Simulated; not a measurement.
# AlO2: from a guess to a relaxed structure, part 2 of 2

The task: take a trial cell of AlO2 to zero force and stress.

DFT PBE, scalar-relativistic, plane waves, PAW. The steps go on from the part before.

## Step 5: Another rough relaxation

The end of the coarse run is made exact in the group found at a tolerance of 0.06 Å and reduced to its primitive cell.

The input, input.yaml:

```yaml
crystal:
  lattice:
    - [0.0, 3.1237446228, 3.1237446228]
    - [3.1237446228, 0.0, 3.1237446228]
    - [3.1237446228, 3.1237446228, 0.0]
  atoms:
    - { symbol: Al, position: [0.75, 0.75, 0.75] }
    - { symbol: Al, position: [0.5, 0.5, 0.5] }
    - { symbol: O, position: [0.125, 0.625, 0.125] }
    - { symbol: O, position: [0.125, 0.125, 0.625] }
    - { symbol: O, position: [0.625, 0.125, 0.125] }
    - { symbol: O, position: [0.125, 0.125, 0.125] }
basis:
  ecutwfc: 420
kpoints:
  mp_grid: { grid: [6, 6, 6] }
hamiltonian:
  xc: pbe
scf:
  occupations: { method: gaussian, width: 0.1 }
  lower_state_search: "off"
output:
  forces: true
  stress: true
  eigenvalues: true
  populations: true
magnetization:
  spin_polarized: true
relax:
  adjacent_minimum: "off"
  f_tol: 0.04
  max_steps: 70
  cell: { stress_tol: 0.4 }
```

Started as:

```
$ dft run input.yaml --threads 1 --pin off --max-ram 2560MiB --backend cpu --events-out ev --progress --plain --runs-dir out
```

Standard output, shortened:

```text
Warning: RAYON_NUM_THREADS=1 ignored (pool sized by the plan → 1); use --threads N
[...]
Pseudopotentials: kind: paw
Pseudopotential: Al, paw, valence charge 3, recommended cutoff 420 eV (normal), Al.paw
Pseudopotential: O, paw, valence charge 6, recommended cutoff 420 eV (normal), O.paw
Functional definition: PBE
[...]
Crystal: 6 atoms, lattice volume = 60.962 Å³
Basis set: ecut = 420 eV, 1243 PW (Γ), exchange–correlation on 60×60×60 points (8 copies of the dense FFT grid, shifted against one another)
Bands: 21, of which v1, the nominal top of the filled ones, is band 15 counted from 1 (14 counted from 0)
Symmetry: 48 space group operations
Space group: Fd-3m (ITA 227), of the structure as read, at distance tolerance 3.9e-5 Å
k-points: 16 of 216
[...]
--- Relaxed structure (1 steps of the walk, 1 accepted, 1 SCFs on fresh bases) ---
  F+E_penalty+E_count = -3330.34749528 eV   max|allowed force component| = 3.701e-17 eV/Å   (the final SCF, on the basis selected at the relaxed cell)
  cell:  # Å, volume = 60.9616 Å³
    - [0.0, 3.1237446228, 3.1237446228]
    - [3.1237446228, 0.0, 3.1237446228]
    - [3.1237446228, 3.1237446228, 0.0]
  atoms:
    - { symbol: Al, position: [0.7499999999999999, 0.7499999999999999, 0.7499999999999999] }
    - { symbol: Al, position: [0.5, 0.5, 0.5] }
    - { symbol: O, position: [0.125, 0.6249999999999999, 0.125] }
    - { symbol: O, position: [0.125, 0.125, 0.6249999999999999] }
    - { symbol: O, position: [0.6249999999999999, 0.125, 0.125] }
    - { symbol: O, position: [0.125, 0.125, 0.125] }
--- Löwdin populations: 6 sites ---
  site symbol       q [e]    m [muB]
     0     Al      2.1887    -0.0194
     1     Al      2.1887    -0.0194
     2      O      6.3511     0.1202
     3      O      6.3511     0.1202
     4      O      6.3511     0.1202
     5      O      6.3511     0.1202
  spilling = 0.007271 (of n_electrons = 30.000000)
```

Run time: 10 s. Hardware: 1 thread of Arm Neoverse V1, shared host; peak memory 0.31 GiB.

Relaxation path:

```
step  energy from step 1 (eV/cell)  largest force component (eV/Å)  pressure (GPa)  volume (Å³)
   1                        0.0000                          0.0000           -0.03        60.96
   2                        0.0000                          0.0000           -0.03        60.96
```

Step 1 is the start. Step 2 repeats the geometry before it on a plane-wave basis chosen anew for that cell, so its energy need not be comparable with the rows above.

Lengths and angles in the start's conventional setting:

|  | before | after | change |
| --- | --- | --- | --- |
| a (Å) | 6.247 | 6.247 | 0.0 % |
| b (Å) | 6.247 | 6.247 | 0.0 % |
| c (Å) | 6.247 | 6.247 | 0.0 % |
| volume (Å³/atom) | 10.16 | 10.16 | 0.0 % |
| shortest distance (Å) | 2.209 | 2.209 | 0.0 % |
| space group (0.01 Å) | Fd-3m | Fd-3m | same |

Forces and stress were held to the start's 48 operations: a distortion of lower symmetry was not tested.

By site:

```csv
atom,moment in the atom's sphere (μB),Löwdin electrons
Al1,-0.01,2.19
Al2,-0.01,2.19
O3,0.12,6.35
O4,0.12,6.35
O5,0.12,6.35
O6,0.12,6.35
```

The Löwdin counts miss 0.22 of the 30 electrons, which the atomic orbitals do not span, so they are no charges.

## Step 6: Final relaxation

The end of the coarse run is made exact in the group found at a tolerance of 0.06 Å and reduced to its primitive cell. 

The input, input.yaml:

```yaml
crystal:
  lattice:
    - [0.0, 3.1237446228, 3.1237446228]
    - [3.1237446228, 0.0, 3.1237446228]
    - [3.1237446228, 3.1237446228, 0.0]
  atoms:
    - { symbol: Al, position: [0.25, 0.25, 0.25] }
    - { symbol: Al, position: [0.0, 0.0, 0.0] }
    - { symbol: O, position: [0.625, 0.125, 0.625] }
    - { symbol: O, position: [0.625, 0.625, 0.125] }
    - { symbol: O, position: [0.125, 0.625, 0.625] }
    - { symbol: O, position: [0.625, 0.625, 0.625] }
basis:
  ecutwfc: 420
kpoints:
  mp_grid: { grid: [10, 10, 10] }
hamiltonian:
  xc: pbe
scf:
  occupations: { method: gaussian, width: 0.1 }
output:
  forces: true
  stress: true
  eigenvalues: true
relax:
  adjacent_minimum: "off"
  f_tol: 0.01
  max_steps: 80
  cell: { stress_tol: 0.05 }
```

Started as:

```
$ dft run input.yaml --threads 1 --pin off --max-ram 2560MiB --backend cpu --events-out ev --progress --plain --runs-dir out
```

Standard output, shortened:

```text
Warning: RAYON_NUM_THREADS=1 ignored (pool sized by the plan → 1); use --threads N
[...]
Pseudopotentials: kind: paw
Pseudopotential: Al, paw, valence charge 3, recommended cutoff 420 eV (normal), Al.paw
Pseudopotential: O, paw, valence charge 6, recommended cutoff 420 eV (normal), O.paw
Functional definition: PBE
[...]
Crystal: 6 atoms, lattice volume = 60.962 Å³
Basis set: ecut = 420 eV, 1243 PW (Γ), exchange–correlation on 60×60×60 points (8 copies of the dense FFT grid, shifted against one another)
Bands: 21, of which v1, the nominal top of the filled ones, is band 15 counted from 1 (14 counted from 0)
Symmetry: 48 space group operations
Space group: Fd-3m (ITA 227), of the structure as read, at distance tolerance 3.9e-5 Å
k-points: 47 of 1000
[...]
SCF iter   1: F=—  HF=-3330.375204 eV  |F-HF|=—  |Δ(HF+E_count)|=         —  Δρ=1.06e-2  dr2=6.07e-2  ethr=1.77e-3  ⟨swp⟩=5.6  Hψ=4937  notcnv=0
[...]
--- Relaxed structure (2 steps of the walk, 2 accepted, 1 SCFs on fresh bases) ---
  F+E_penalty+E_count = -3330.36427209 eV   max|allowed force component| = 2.683e-16 eV/Å   (the final SCF, on the basis selected at the relaxed cell)
  cell:  # Å, volume = 60.8635 Å³
    - [-1.9107645123358464e-35, 3.1220676210992213, 3.1220676210992213]
    - [3.1220676210992213, -3.980759400699679e-37, 3.1220676210992213]
    - [3.1220676210992213, 3.1220676210992213, -1.9505721063428433e-35]
  atoms:
    - { symbol: Al, position: [0.24999999999999997, 0.24999999999999997, 0.24999999999999997] }
    - { symbol: Al, position: [-4.083541964373466e-35, 4.854223540873831e-35, 9.628167750862208e-35] }
    - { symbol: O, position: [0.6249999999999999, 0.12499999999999989, 0.6249999999999999] }
    - { symbol: O, position: [0.6249999999999999, 0.6249999999999999, 0.12499999999999989] }
    - { symbol: O, position: [0.12499999999999989, 0.6249999999999999, 0.6249999999999999] }
    - { symbol: O, position: [0.6249999999999999, 0.6249999999999999, 0.6249999999999999] }
```

Wall time 11 s (1 thread of Arm Neoverse V1, shared host); peak memory 0.34 GiB.

Relaxation path:

```csv
step,energy from step 1 (eV/cell),largest force component (eV/Å),pressure (GPa),volume (Å³)
1,0.0000,0.0000,-0.25,60.96
2,-0.0006,0.0000,-0.02,60.86
3,-0.0003,0.0000,-0.04,60.86
```

Step 1 is the start. Step 3 repeats the geometry before it on a plane-wave basis chosen anew for that cell, so its energy need not be comparable with the rows above.

Lengths and angles in the start's conventional setting:

|  | before | after | change |
| --- | --- | --- | --- |
| a (Å) | 6.247 | 6.244 | -0.1 % |
| b (Å) | 6.247 | 6.244 | -0.1 % |
| c (Å) | 6.247 | 6.244 | -0.1 % |
| volume (Å³/atom) | 10.16 | 10.14 | -0.2 % |
| shortest distance (Å) | 2.209 | 2.208 | -0.1 % |
| space group (0.01 Å) | Fd-3m | Fd-3m | same |

The run keeps the 48 symmetry operations of the start, so it could not have lowered the symmetry.

## Step 7: What came out

This closing draws on all 2 parts. Changes of volume or cell count from the first structure of part 1.

| quantity | value |
| --- | --- |
| symmetry at the end (tolerance 0.05 Å) | space group Fd-3m (No. 227) |
| conventional cell | a = 6.244 Å, b = 6.244 Å, c = 6.244 Å, α = 90.00°, β = 90.00°, γ = 90.00° |
| volume | 10.14 Å³/atom |
| energy over the elements (uncorrected; H, N, O, F and Cl as molecules) | +0.75 eV/atom |
| gap on the mesh | none (metal) |

**Reading.** The space group Fd-3m (No. 227) is kept, and the volume per atom shrinks by 22.2 % from the first guess. With a positive formation energy it can't be a ground state. No finished test with a distortion of lower symmetry is shown, so the end may be a saddle point. Some metallic runs here have no spin polarisation while others do, so their energies compare only roughly. Other magnetic orders were not searched.
